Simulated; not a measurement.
**Sr3MgC2: one candidate of a structure search**

Aim: relax a trial structure of Sr3MgC2 and see where it ends.

Computed with an electronic-structure code (DFT PBE, scalar-relativistic, plane waves, PAW, unless a step's input says otherwise).

1 further run of the same task is left out (set aside as unsound or not needed).

**1. The starting structure**

Symmetry: R-3m, No. 166, trigonal system. Conventional cell: a = 5.916 Å, b = 5.916 Å, c = 12.506 Å, α = 90.00°, β = 90.00°, γ = 120.00°. Sr (site symmetry 2/m) has 2 Mg at 2.69 Å and 4 Sr at 2.96 Å and 6 C at 3.08 to 3.37 Å in its first shell of neighbours. Mg (site symmetry -3m) has 6 Sr at 2.69 Å and 6 C at 3.45 Å in its first shell of neighbours. Around C (site symmetry 3m) lie 9 Sr at 3.08 to 3.37 Å and 3 Mg at 3.45 Å.

As a file:

```cif
data_structure
_symmetry_space_group_name_H-M 'P 1'
_symmetry_Int_Tables_number 1
_cell_length_a 5.3892
_cell_length_b 5.3892
_cell_length_c 5.3892
_cell_angle_alpha 66.579
_cell_angle_beta 66.579
_cell_angle_gamma 66.579
_cell_volume 126.35
loop_
_atom_site_label
_atom_site_type_symbol
_atom_site_fract_x
_atom_site_fract_y
_atom_site_fract_z
_atom_site_occupancy
Sr1 Sr 0.50000 0.00000 0.50000 1
Sr2 Sr 0.50000 0.50000 0.00000 1
Sr3 Sr 0.00000 0.50000 0.50000 1
Mg1 Mg 0.50000 0.50000 0.50000 1
C1 C 0.87122 0.87122 0.87122 1
C2 C 0.12878 0.12878 0.12878 1
```

Recipe of the guess: species swapped into a database cell of Sm2GeRh3 (R-3m, No. 166), with C on the Sm sites, Mg on the Ge sites and Sr on the Rh sites. Its size is a rough estimate.

**2. Probe: one point on a coarse mesh**

input.yaml reads:

```yaml
crystal:
  lattice:
    - [2.95801209, 1.70780907, 4.16863407]
    - [-2.95801209, 1.70780907, 4.16863407]
    - [0.0, -3.41561815, 4.16863407]
  atoms:
    - { symbol: Sr, position: [0.5, 0.0, 0.5] }
    - { symbol: Sr, position: [0.5, 0.5, 0.0] }
    - { symbol: Sr, position: [0.0, 0.5, 0.5] }
    - { symbol: Mg, position: [0.5, 0.5, 0.5] }
    - { symbol: C, position: [0.87122333, 0.87122333, 0.87122333] }
    - { symbol: C, position: [0.12877667, 0.12877667, 0.12877667] }
basis:
  ecutwfc: 420
kpoints:
  mp_grid: { grid: [6, 6, 6] }
hamiltonian:
  xc: pbe
scf:
  occupations: { method: gaussian, width: 0.1 }
  lower_state_search: "off"
output:
  forces: true
  stress: true
  eigenvalues: true
```

Launch:

```bash
> dft run input.yaml --threads 1 --pin off --max-ram 2560MiB --backend cpu --events-out ev --progress --plain --runs-dir out
```

Output, shortened:

```text
[...]
SCF converged after 7 iterations
Free energy (F): -13044.189412 eV
[...]
E sigma→0 (E₀):  -13044.172313 eV
Entropy (-TS):   -0.034198 eV (-5.700 meV/atom)
Fermi energy:    8.811210 eV
[...]
--- Forces (eV/Å), atoms counted from 1 ---
  atom   1  Sr    -0.00000000     0.00000000     0.00000000
  atom   2  Sr     0.00000000    -0.00000000     0.00000000
  atom   3  Sr     0.00000000     0.00000000     0.00000000
  atom   4  Mg    -0.00000000    -0.00000000     0.00000000
  atom   5  C     -0.00000000     0.00000000    -0.15957565
  atom   6  C      0.00000000    -0.00000000     0.15957565
[...]
--- Stress (GPa, compression-positive) ---
       11.058526       0.000000      -0.000000
        0.000000      11.058526       0.000000
       -0.000000       0.000000       6.025104
  P = ⅓ Tr σ = 9.3807 GPa (93.807 kbar)
--- Band table (eV; the first three rows and the last of 32) ---
[...]
```

Run time: 13 s. Hardware: 1 thread of Intel Xeon at 2.50GHz (Skylake/Cascade Lake), shared host; peak memory 0.43 GiB.

Read-out: pressure 9.4 GPa, largest force 0.16 eV/Å, gap on this mesh none (metal). A cheap, loose relaxation comes first.

**3. Spin check on a coarse mesh**

input.yaml, as its differences from that of step 2:

```diff
@@ -10,4 +10,4 @@
     - { symbol: Mg, position: [0.5, 0.5, 0.5] }
-    - { symbol: C, position: [0.87122333, 0.87122333, 0.87122333] }
-    - { symbol: C, position: [0.12877667, 0.12877667, 0.12877667] }
+    - { symbol: C, position: [0.87122333, 0.87122333, 0.87122333], spin: 1.0 }
+    - { symbol: C, position: [0.12877667, 0.12877667, 0.12877667], spin: 1.0 }
 basis:
@@ -25 +25,4 @@
   eigenvalues: true
+  populations: true
+magnetization:
+  spin_polarized: true
```

Launch:

```bash
> dft run input.yaml --threads 1 --pin off --max-ram 2560MiB --backend cpu --events-out ev --progress --plain --runs-dir out
```

Output, shortened:

```text
[...]
SCF converged after 16 iterations
Magnetization: 0.6883 μB (24.3442 up, 23.6558 down)
Absolute magnetization: 0.7278 μB (∫|ρ↑−ρ↓|, with the PAW one-centre terms)
Spin contamination: 0.0189 ħ² per cell (⟨S²⟩ above its minimum at these occupations)
[...]
       -0.000000       0.000000       6.256931
  P = ⅓ Tr σ = 9.4901 GPa (94.901 kbar)
--- Band table (eV; the first three rows and the last of 64) ---
[...]
--- Löwdin populations: 6 sites ---
  site symbol       q [e]    m [muB]
     0     Sr      8.5457    -0.0069
     1     Sr      8.5457    -0.0069
     2     Sr      8.5457    -0.0069
     3     Mg      9.3358    -0.0094
     4      C      5.2851     0.3459
     5      C      5.2851     0.3459
  spilling = 0.051181 (of n_electrons = 48.000000)
```

It took 49 s on 1 thread of Intel Xeon at 2.50GHz (Skylake/Cascade Lake), shared host; peak memory 0.52 GiB.

By site:

```
atom  moment in the atom's sphere (μB)  Löwdin electrons
 Sr1                              0.01              8.55
 Sr2                              0.01              8.55
 Sr3                              0.01              8.55
 Mg4                              0.00              9.34
  C5                              0.28              5.29
  C6                              0.28              5.29
```

The Löwdin counts miss 2.46 of the 48 electrons, which the atomic orbitals do not span, so they are no charges.

The same cell is solved with trial moments on C. The largest site moment that stays is 0.28 μB and the cell's total 0.69 μB. 

[end of part 1 of 3]
